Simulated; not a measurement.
# NH on Ru (Ruthenium) (111), part 3 of 4

Aim: for Ru (Ruthenium), cut and relax a (111) slab, then find where and how strongly NH adsorbs.

DFT PBE, scalar-relativistic, plane waves, PAW. The steps go on from the part before.

### 5 NH at the hollow (nearest Ru) site

Input file input.yaml:

```yaml
crystal:
  lattice:
    - [4.711221656, 0.0, 0.0]
    - [-2.355610828, 4.5068683396, 0.0]
    - [0.0, 0.0, 26.4830609425]
  atoms:
    - { symbol: Ru, position: [0.2347530605, 0.1361727876, 0.3209598777] }
    - { symbol: Ru, position: [0.1286542847, 0.5906419027, 0.3454399065] }
    - { symbol: Ru, position: [0.6892221755, 0.0451110178, 0.3699199352] }
    - { symbol: Ru, position: [0.5831233997, 0.4995801328, 0.394399964] }
    - { symbol: Ru, position: [0.1436912906, 0.9540492479, 0.4188799928] }
    - { symbol: Ru, position: [0.037919804, 0.4075941635, 0.4422884072] }
    - { symbol: Ru, position: [0.5932794418, 0.8608371523, 0.4665733772] }
    - { symbol: Ru, position: [0.4962070298, 0.3190707558, 0.4926880322] }
    - { symbol: Ru, position: [0.0565144876, 0.7685475609, 0.5167585849] }
    - { symbol: Ru, position: [0.9457921048, 0.2222710717, 0.5376165144] }
    - { symbol: Ru, position: [0.5117703632, 0.682096046, 0.558522263] }
    - { symbol: "N", position: [0.4677848576, 0.0422127298, 0.5962822486] }
    - { symbol: H, position: [0.5148630115, 0.0551584376, 0.6340422342] }
basis:
  ecutwfc: 420
kpoints:
  mp_grid: { grid: [7, 7, 1] }
hamiltonian:
  xc: pbe
scf:
  occupations: { method: gaussian, width: 0.1 }
output:
  forces: true
  eigenvalues: true
  write_density: true
  write_potential: true
  elf: true
  volumetric_format: npy
relax:
  adjacent_minimum: "off"
  f_tol: 0.03
  max_steps: 70
  constraints: [{ sites: [0, 1, 2, 3, 4] }]
efield:
  axis: 3
  dipole_correction: true
```

Started as:

```sh
dft run input.yaml --threads 4 --pin off --max-ram 10240MiB --backend cpu --events-out ev --progress --plain --runs-dir out
```

Standard output:

```text
Warning: RAYON_NUM_THREADS=4 ignored (pool sized by the plan → 4); use --threads N
Engine: dft, x86_64-unknown-linux-gnu
Pseudopotentials: kind: paw
Pseudopotential: Ru, paw, valence charge 16, recommended cutoff 420 eV (normal), Ru.paw
Pseudopotential: N, paw, valence charge 5, recommended cutoff 420 eV (normal), N.paw
Pseudopotential: H, paw, valence charge 1, recommended cutoff 420 eV (normal), H.paw
Functional definition: PBE
  parameter kappa = 0.804
  parameter beta = 0.06672455060314922
  exchange = pbe_x(kappa = kappa, mu = beta*pi^2/3)
  correlation = pbe_c(beta = beta)
Crystal: 13 atoms, lattice volume = 562.311 Å³
Basis set: ecut = 420 eV, 10993 PW (Γ), exchange–correlation on 64×72×360 points (8 copies of the dense FFT grid, shifted against one another)
Bands: 110, of which v1, the nominal top of the filled ones, is band 91 counted from 1 (90 counted from 0)
Symmetry: 1 space group operations
Space group: P1 (ITA 1), of the structure as read, at distance tolerance 8.3e-5 Å
k-points: 25 of 49 (time reversal used)
Non-local potential: Ru, projectors of the file, l = 0: 3, l = 1: 2, l = 2: 2, l = 3: 1
Non-local potential: N, projectors of the file, l = 0: 2, l = 1: 2, l = 2: 1
Non-local potential: H, projectors of the file, l = 0: 2, l = 1: 1
PAW form: soft (Blöchl's): semilocal exchange-correlation on the pseudo side does not see the compensation charge
PAW one-centre angular grid: Ru, 590 points (default); XC on 64 Gauss nodes
PAW one-centre angular grid: N, 110 points (default); XC on 64 Gauss nodes
PAW one-centre angular grid: H, 110 points (default); XC on 64 Gauss nodes
Initial density: superposition of atomic densities (neutral atoms: chi_scale 0, normalization atom), corrected by the library's trained network
Initial wavefunctions: pseudopotential atomic-orbital guess
Functional: x = pbe(κ = 0.804, μ = 0.2195149727645171), c = pbe(β = 0.06672455060314922)
SCF iter   1: F=—  HF=-65055.762396 eV  |F-HF|=—  |Δ(HF+E_count)|=         —  Δρ=8.06e-3  dr2=1.13e0  ethr=1.77e-3  p=0.007 e·Å  D=2.14e-3 V/Å  ΔV_dip=-0.06 eV  dr2_dipole=1.44e-1  V_vac-E_F(+/−)=4.01/4.07 eV  ⟨swp⟩=7.7  Hψ=11696  notcnv=0
efield: sawtooth ramp at fractional position 0.9275 (placed from the atoms, in the widest stretch of the axis that holds none; the zero of the levels goes with the place), width 0.1000; the density the first Hamiltonian is built on has a dipole p = 0.007 e·Å; the dipole correction subtracts the counter field D = 2.14e-3 V/Å, which shifts the + side's vacuum level by -0.06 eV against the − side's; the planar-averaged density in the ramp window peaks in size at 4.6e-6 e/Å³
preconditioner: auto → LDOS  [metal: Δε(μ)=0.002 eV  Ē_g=4.480 eV  σ=0.100 eV  W_gap=0.01  n_scr=108 (ndim 8)  ℏωp=15.2 eV  f_vac=0.638  D(μ)=13.91/eV (n_scr^D=94)  β→1.0]
SCF iter   2: F=—  HF=-65055.749542 eV  |F-HF|=—  |Δ(HF+E_count)|=   1.29e-2  Δρ=3.14e-3  dr2=8.43e-2  ethr=6.23e-4  p=-0.002 e·Å  D=-4.89e-4 V/Å  ΔV_dip=0.01 eV  dr2_dipole=6.71e-3  V_vac-E_F(+/−)=4.32/4.31 eV  ⟨swp⟩=1.1  Hψ=3184  notcnv=0  defer=87
SCF iter   3: F=—  HF=-65055.745289 eV  |F-HF|=—  |Δ(HF+E_count)|=   4.25e-3  Δρ=8.52e-4  dr2=5.50e-3  ethr=4.63e-5  p=0.002 e·Å  D=5.73e-4 V/Å  ΔV_dip=-0.02 eV  dr2_dipole=5.41e-5  V_vac-E_F(+/−)=4.31/4.32 eV  ⟨swp⟩=2.0  Hψ=3725  notcnv=0  defer=87
SCF iter   4: F=—  HF=-65055.744794 eV  |F-HF|=—  |Δ(HF+E_count)|=   4.95e-4  Δρ=1.79e-4  dr2=2.34e-4  ethr=3.02e-6  p=0.001 e·Å  D=4.76e-4 V/Å  ΔV_dip=-0.01 eV  dr2_dipole=1.87e-7  V_vac-E_F(+/−)=4.32/4.33 eV  ⟨swp⟩=2.0  Hψ=3723  notcnv=0  defer=87
SCF iter   5: F=—  HF=-65055.744854 eV  |F-HF|=—  |Δ(HF+E_count)|=   6.00e-5  Δρ=7.05e-5  dr2=6.83e-5  ethr=1.29e-7  p=0.002 e·Å  D=5.89e-4 V/Å  ΔV_dip=-0.02 eV  dr2_dipole=5.45e-7  V_vac-E_F(+/−)=4.32/4.34 eV  ⟨swp⟩=3.0  Hψ=5044  notcnv=0  defer=80
SCF iter   6: F=-65055.744859 eV  HF=-65055.744859 eV  |F-HF|=3.57e-7  |Δ(HF+E_count)|=   4.86e-6  Δρ=2.74e-5  dr2=7.23e-6  ethr=1.24e-8  p=0.002 e·Å  D=6.11e-4 V/Å  ΔV_dip=-0.02 eV  dr2_dipole=3.31e-7  V_vac-E_F(+/−)=4.32/4.34 eV  ⟨swp⟩=22.1  Hψ=31030  notcnv=0
SCF 1 converged in 6 iterations: F = -65055.744859 eV  dr2 = 7.23e-6
relax step   1: F+E_penalty+E_count = -65055.74485856 eV  Δ(F+E_penalty+E_count) = +0.000e0 eV  max|allowed force component| = 2.504e0 eV/Å  Δτ_max = 0.0000 Å  (6 SCF iters, dr2 threshold 2.25e-5 eV, accepted)
[... from here on, the SCF cycles and remarks between the steps are left out ...]
relax step   2: F+E_penalty+E_count = -65056.36695251 eV  Δ(F+E_penalty+E_count) = -6.221e-1 eV  max|allowed force component| = 1.198e0 eV/Å  Δτ_max = 0.1970 Å  (7 SCF iters, dr2 threshold 1.00e-4 eV, accepted)
relax step   3: F+E_penalty+E_count = -65056.62585275 eV  Δ(F+E_penalty+E_count) = -2.589e-1 eV  max|allowed force component| = 1.355e0 eV/Å  Δτ_max = 0.1948 Å  (7 SCF iters, dr2 threshold 8.97e-5 eV, accepted)
relax step   4: F+E_penalty+E_count = -65056.76838470 eV  Δ(F+E_penalty+E_count) = -1.425e-1 eV  max|allowed force component| = 1.746e0 eV/Å  Δτ_max = 0.1947 Å  (7 SCF iters, dr2 threshold 1.00e-4 eV, accepted)
relax step   5: F+E_penalty+E_count = -65056.95517890 eV  Δ(F+E_penalty+E_count) = -1.868e-1 eV  max|allowed force component| = 2.164e0 eV/Å  Δτ_max = 0.2000 Å  (5 SCF iters, dr2 threshold 1.00e-4 eV, accepted)
relax step   6: F+E_penalty+E_count = -65057.16122017 eV  Δ(F+E_penalty+E_count) = -2.060e-1 eV  max|allowed force component| = 1.882e0 eV/Å  Δτ_max = 0.1946 Å  (5 SCF iters, dr2 threshold 1.00e-4 eV, accepted)
relax step   7: F+E_penalty+E_count = -65057.35841487 eV  Δ(F+E_penalty+E_count) = -1.972e-1 eV  max|allowed force component| = 1.137e0 eV/Å  Δτ_max = 0.2000 Å  (5 SCF iters, dr2 threshold 1.00e-4 eV, accepted)
relax step   8: F+E_penalty+E_count = -65057.46281153 eV  Δ(F+E_penalty+E_count) = -1.044e-1 eV  max|allowed force component| = 4.198e-1 eV/Å  Δτ_max = 0.1939 Å  (5 SCF iters, dr2 threshold 1.00e-4 eV, accepted)
relax step   9: F+E_penalty+E_count = -65057.51956589 eV  Δ(F+E_penalty+E_count) = -5.675e-2 eV  max|allowed force component| = 2.277e-1 eV/Å  Δτ_max = 0.1949 Å  (5 SCF iters, dr2 threshold 2.40e-5 eV, accepted)
relax step  10: F+E_penalty+E_count = -65057.56365166 eV  Δ(F+E_penalty+E_count) = -4.409e-2 eV  max|allowed force component| = 3.591e-1 eV/Å  Δτ_max = 0.1902 Å  (6 SCF iters, dr2 threshold 7.07e-6 eV, accepted)
relax step  11: F+E_penalty+E_count = -65057.60333743 eV  Δ(F+E_penalty+E_count) = -3.969e-2 eV  max|allowed force component| = 3.013e-1 eV/Å  Δτ_max = 0.1948 Å  (5 SCF iters, dr2 threshold 3.79e-5 eV, accepted)
relax step  12: F+E_penalty+E_count = -65057.63498587 eV  Δ(F+E_penalty+E_count) = -3.165e-2 eV  max|allowed force component| = 2.630e-1 eV/Å  Δτ_max = 0.1948 Å  (5 SCF iters, dr2 threshold 6.39e-5 eV, accepted)
relax step  13: F+E_penalty+E_count = -65057.66545594 eV  Δ(F+E_penalty+E_count) = -3.047e-2 eV  max|allowed force component| = 3.846e-1 eV/Å  Δτ_max = 0.1949 Å  (5 SCF iters, dr2 threshold 4.87e-5 eV, accepted)
relax step  14: F+E_penalty+E_count = -65057.69077344 eV  Δ(F+E_penalty+E_count) = -2.532e-2 eV  max|allowed force component| = 7.257e-1 eV/Å  Δτ_max = 0.1949 Å  (5 SCF iters, dr2 threshold 1.00e-4 eV, accepted)
relax step  15: F+E_penalty+E_count = -65057.72196665 eV  Δ(F+E_penalty+E_count) = -3.119e-2 eV  max|allowed force component| = 4.549e-1 eV/Å  Δτ_max = 0.2000 Å  (5 SCF iters, dr2 threshold 1.00e-4 eV, accepted)
relax step  16: F+E_penalty+E_count = -65057.74606549 eV  Δ(F+E_penalty+E_count) = -2.410e-2 eV  max|allowed force component| = 2.817e-1 eV/Å  Δτ_max = 0.2000 Å  (5 SCF iters, dr2 threshold 8.13e-5 eV, accepted)
relax step  17: F+E_penalty+E_count = -65057.75531562 eV  Δ(F+E_penalty+E_count) = -9.250e-3 eV  max|allowed force component| = 1.036e0 eV/Å  Δτ_max = 0.1949 Å  (5 SCF iters, dr2 threshold 3.04e-5 eV, accepted)
relax step  18: F+E_penalty+E_count = -65057.78410749 eV  Δ(F+E_penalty+E_count) = -2.879e-2 eV  max|allowed force component| = 4.274e-1 eV/Å  Δτ_max = 0.1952 Å  (5 SCF iters, dr2 threshold 1.00e-4 eV, accepted)
relax step  19: F+E_penalty+E_count = -65057.79660946 eV  Δ(F+E_penalty+E_count) = -1.250e-2 eV  max|allowed force component| = 4.224e-1 eV/Å  Δτ_max = 0.2000 Å  (5 SCF iters, dr2 threshold 3.11e-5 eV, accepted)
relax step  20: F+E_penalty+E_count = -65057.80224431 eV  Δ(F+E_penalty+E_count) = -5.635e-3 eV  max|allowed force component| = 8.734e-2 eV/Å  Δτ_max = 0.1132 Å  (5 SCF iters, dr2 threshold 3.04e-5 eV, accepted)
relax step  21: F+E_penalty+E_count = -65057.80244632 eV  Δ(F+E_penalty+E_count) = -2.020e-4 eV  max|allowed force component| = 5.601e-2 eV/Å  Δτ_max = 0.0577 Å  (7 SCF iters, accepted)
relax step  22: F+E_penalty+E_count = -65057.80287586 eV  Δ(F+E_penalty+E_count) = -4.295e-4 eV  max|allowed force component| = 1.282e-2 eV/Å  Δτ_max = 0.0269 Å  (6 SCF iters, accepted)
WARN: The output density's exchange-correlation potential varies sharply where the density is thin. Do not read a vacuum level from v_tot or v_xc, or from such a field of the output density. On a cell that repeats whose density bears no net charge and no dipole along the vacuum's axis use v_es (v_loc + v_h of the components); under efield.dipole_correction with no amplitude use v_es + v_field, which holds any external_charges[].barrier, or the levels of the report's work_function block, which leave it out; under a non-zero efield.amplitude the vacuum is tilted and has no level; on a cell that repeats and bears such a dipole with no correction it is tilted too, and efield.dipole_correction with no amplitude gives each side of its ramp a level where efield: is served; in a cell that repeats whose density bears a net charge (total_charge, or a fill off its count) it is curved and has none; of a slab under crystal.periodic whose density bears no net charge use v_es, which has a level on each side, short of where the two are joined; of another it falls or rises all the way out and has none; of a slab beside external_charges read slab_vacuum_level instead, which it has where they leave it neutral. The grid or the basis barely resolves most such structure, and the values can differ between equally converged runs; as a rule a tighter scf.convergence.dr2_threshold does not remove it. Where the density itself ripples (under the LDA too) a higher basis.ecutwfc lessens it. The files hold the spikes' plane waves up to the density's cutoff. Files: v_tot_of_output_density and the like, and their columns of v_z.tsv (output.write_potential); v_xc_of_output_density and the like, and their columns of v_comp_z.tsv (output.write_potential_components). Measured: with its Gaussian average of σ = 0.25 Å subtracted twice, the exchange-correlation potential is over 0.1 eV at 28 of the grid points where the equally averaged density (valence and model cores) is under 1e-3 e/Å³, and 0.217 eV at the most among them, at an averaged density of 9.1e-4 e/Å³. The input density's (outcome.potential() and, of a run that writes arrays, v_tot and v_xc) is over 0.1 eV, so measured, at 57 points of its own thin density, 0.217 eV at the most. See output.write_potential in the manual, Limitations
SCF converged after 6 iterations
Free energy (F): -65057.802876 eV
Harris-Foulkes:  -65057.802876 eV  (|F-HF|=8.86e-8)
Internal energy: -65057.730525 eV  (E = F + TS)
E sigma→0 (E₀):  -65057.766700 eV
Entropy (-TS):   -0.072351 eV (-5.565 meV/atom)
Fermi energy:    3.407928 eV
Dipole field:    D = 0.014579 V/Å  (p = 0.045305 e·Å, saw-weighted, corrected)
Work function:   Φ+ = 3.9454 eV   Φ− = 4.3315 eV
Levels:          The Fermi level and band energies are counted from a zero that moves with the ramp; work functions are not
--- Per-component energies (eV) ---
  E_band       = -4118.968659
  E_kinetic    = 5784.748965
  E_local      = -336459.814540  (includes V_loc(G=0)·N_el)
  E_nonlocal   = 3828.953328
  E_hartree    = 163944.082643
  E_xc         = -2151.695425
  E_vxc        = -2700.860589  (∫ρ·V_xc dr)
  E_paw        = -38198.364929  (= ΣΔE_a)
  E_vpaw       = -2462.255365  (= ΣTr[D̂ρ^β])
  E_aug_tail   = -0.003297  (compensation charges beyond the density's cutoff)
  E_efield     = 0.000330  (sawtooth field / dipole correction)
  E_vefield    = 2.080990  (∫n·V_field dr)
  E_ewald      = 138194.362400
  E_smearing   = -0.072351  (= −TS)
  E_closure    = 0.000000  (closes the sum)
  Σ components = -65057.802876   (vs F -65057.802876, Δ=0.00e0)
--- Forces (eV/Å), atoms counted from 1 ---
  atom   1  Ru     0.25713229    -0.11532883     1.70033037
  atom   2  Ru    -0.17748730     0.09126237     0.36556202
  atom   3  Ru     0.03102137     0.23440141    -0.55055029
  atom   4  Ru     0.18861387    -0.37953594    -0.76223595
  atom   5  Ru    -0.29853496     0.17060974    -0.76062475
  atom   6  Ru    -0.00198794    -0.00171091    -0.00299590
  atom   7  Ru     0.00378921     0.00105111     0.00299643
  atom   8  Ru    -0.00150979     0.00022874     0.00484637
  atom   9  Ru    -0.00076156    -0.00064123     0.00004404
  atom  10  Ru    -0.00130514    -0.00478827     0.00376463
  atom  11  Ru     0.00285703    -0.00202423     0.00206891
  atom  12  N      0.00570524     0.00392740     0.00961579
  atom  13  H     -0.00752153     0.00254995    -0.01281918
  max |Σ_I F_I| component: 1.08e-5 eV/Å
--- Band table (eV; the first three rows and the last of 25) ---
  k-point 0: bands = ["-69.7283", "-69.6288", "-69.5809", "-69.5795", "-69.5570", "-69.5367", "-69.4166", "-69.3850", "-69.3757", "-69.2056", "-68.8788", "-40.1854", "-40.0825", "-40.0625", "-40.0354", "-39.9578", "-39.8731", "-39.8180", "-39.7844", "-39.7296", "-39.6737", "-39.6294", "-39.5877", "-39.4999", "-39.4899", "-39.4441", "-39.3884", "-39.3784", "-39.3524", "-39.3343", "-39.3115", "-39.2849", "-39.2567", "-39.2470", "-39.2076", "-39.2009", "-39.1526", "-39.1106", "-39.0873", "-39.0592", "-39.0017", "-38.9050", "-38.7861", "-38.7463", "-12.3725", "-4.4812", "-3.6784", "-2.3005", "-2.1150", "-2.0515", "-2.0371", "-1.5671", "-1.4827", "-1.2893", "-1.1706", "-1.0846", "-0.9136", "-0.8068", "-0.7614", "-0.6684", "-0.5155", "-0.4278", "-0.3116", "-0.0068", "0.1784", "0.4631", "0.5212", "0.7436", "0.7693", "0.9020", "0.9672", "1.1322", "1.1418", "1.3214", "1.3834", "1.4261", "1.4882", "1.6634", "1.6712", "1.8164", "1.8599", "1.9433", "2.0788", "2.1599", "2.3959", "2.5317", "2.6415", "2.7258", "2.8730", "2.9506", "3.1541", "3.3702", "3.4968", "3.7404", "3.7919", "3.9630", "4.0972", "4.1812", "4.4457", "4.4975", "4.5423", "4.6199", "4.7957", "4.8491", "5.0945", "5.6737", "5.8145", "6.5324", "7.2539", "7.5496"]
[... 3 lines left out ...]
--- Relaxed structure (22 steps of the walk, 22 accepted, 0 SCFs on fresh bases) ---
  F+E_penalty+E_count = -65057.80287586 eV   max|allowed force component| = 1.282e-2 eV/Å
  atoms:
    - { symbol: Ru, position: [0.2347530605, 0.1361727876, 0.3209598777] }
    - { symbol: Ru, position: [0.1286542847, 0.5906419027, 0.3454399065] }
    - { symbol: Ru, position: [0.6892221755, 0.0451110178, 0.3699199352] }
    - { symbol: Ru, position: [0.5831233997, 0.4995801328, 0.394399964] }
    - { symbol: Ru, position: [0.14369129059999997, 0.9540492479, 0.41887999280000004] }
    - { symbol: Ru, position: [0.03888785599212971, 0.4077870519776955, 0.441906259204175] }
    - { symbol: Ru, position: [0.5956135081775891, 0.8611449989344685, 0.4672146849326813] }
    - { symbol: Ru, position: [0.4905397630646483, 0.3206204752494873, 0.4920285640398325] }
    - { symbol: Ru, position: [0.05295179961887686, 0.7621884886597157, 0.5154272033781776] }
    - { symbol: Ru, position: [0.9509925573768407, 0.23779664185810534, 0.5417527036907706] }
    - { symbol: Ru, position: [0.5117643064976853, 0.6856895376963931, 0.5595301909595846] }
    - { symbol: N, position: [0.8262876389083651, -0.011821624873944241, 0.6011746975213215] }
    - { symbol: H, position: [0.9508159839121166, -0.02612909181012013, 0.6319218549446234] }
```

It took 12 min on 4 threads of Intel Xeon Platinum 8488C (Sapphire Rapids), shared host; peak memory 2.2 GiB.

The steps of the relaxation:

```csv
step,E - E(step 1) (eV/cell),largest force component (eV/Å)
1,0.0000,2.5044
2,-0.6221,1.1979
3,-0.8810,1.3545
4,-1.0235,1.7459
5,-1.2103,2.1643
6,-1.4164,1.8815
7,-1.6136,1.1372
8,-1.7180,0.4198
9,-1.7747,0.2277
10,-1.8188,0.3591
11,-1.8585,0.3013
12,-1.8901,0.2630
13,-1.9206,0.3846
14,-1.9459,0.7257
15,-1.9771,0.4549
16,-2.0012,0.2817
17,-2.0105,1.0356
18,-2.0392,0.4274
19,-2.0517,0.4224
20,-2.0574,0.0873
21,-2.0576,0.0560
22,-2.0580,0.0128
```

Step 1 is the start.

This gives work function 3.95 eV (top face), 4.33 eV (bottom face); dipole along +c 0.045 e·Å per cell.

Plane-averaged electrostatic potential energy of an electron across the slab, counted from the Fermi level:

(z (Å), V (eV)): (2.65, 4.33), (2.94, 4.33), (3.53, 4.33), (3.83, 4.33), (4.41, 4.33), (4.71, 4.33), (5.00, 4.33), (5.59, 4.32), (5.89, 4.30), (6.18, 4.26), (6.77, 4.05), (7.06, 3.76), (7.65, 1.69), (7.94, -1.74), (8.24, -6.12), (8.83, -12.81), (9.12, -13.64), (9.71, -14.20), (10.00, -14.35), (10.30, -14.44), (10.89, -14.78), (11.18, -14.99), (11.77, -14.62), (12.06, -14.32), (12.36, -14.13), (12.95, -14.53), (13.24, -14.71), (13.54, -14.52), (14.12, -15.12), (14.42, -15.53), (15.01, -9.32), (15.30, -4.17), (15.60, -1.47), (16.18, 0.76), (16.48, 2.23), (17.07, 3.37), (17.36, 3.75), (17.66, 3.87), (18.24, 3.93), (18.54, 3.94), (19.13, 3.94), (19.42, 3.95), (19.72, 3.95), (20.30, 3.95), (20.60, 3.95), (20.89, 3.95), (21.48, 3.95), (21.77, 3.95), (22.36, 3.95), (22.66, 3.95)

Density in a lattice plane of the grid's cell (edges 4.71 and 26.48 Å, at 0.974 of the third edge), which holds Ru and N and H.

Ten even steps from '0' (0.00 e/Å³) to '9' (5.98 e/Å³):
```
000000
000000
000000
000000
000000
000000
000000
000015
000000
010010
020150
291020
010170
010000
000000
000000
000000
000000
000000
000000
```
Columns run along the first of these edges and rows up along the second, over one cell in 6 and 20 even steps from the bottom left corner. Atoms in the plane (fractional): Ru at (0.14, 0.42), N at (0.83, 0.60), H at (0.95, 0.63).

ELF in the same plane.

Values, 12 rows by 6 columns:
```
0.00 0.00 0.00 0.00 0.00 0.00
0.00 0.00 0.00 0.00 0.00 0.00
0.00 0.00 0.00 0.00 0.00 0.00
0.70 0.09 0.00 0.03 0.07 0.30
0.55 0.07 0.08 0.12 0.58 0.70
0.19 0.26 0.29 0.22 0.29 0.27
0.53 0.31 0.41 0.31 0.31 0.29
0.28 0.47 0.25 0.25 0.28 0.26
0.03 0.07 0.09 0.06 0.03 0.02
0.00 0.00 0.00 0.00 0.00 0.00
0.00 0.00 0.00 0.00 0.00 0.00
0.00 0.00 0.00 0.00 0.00 0.00
```
Columns run along the first of these edges and rows up along the second, over one cell in 6 and 12 even steps from the bottom left corner. Atoms in the plane (fractional): Ru at (0.14, 0.42), N at (0.83, 0.60), H at (0.95, 0.63).

Both are smooth fields of the valence electrons: close to the nuclei they are not physical.

The highest ELF values outside the cores: 0.99 at H; 0.86 beside N, off the lines to its neighbours, 0.7 Å from N.

[end of part 3 of 4]
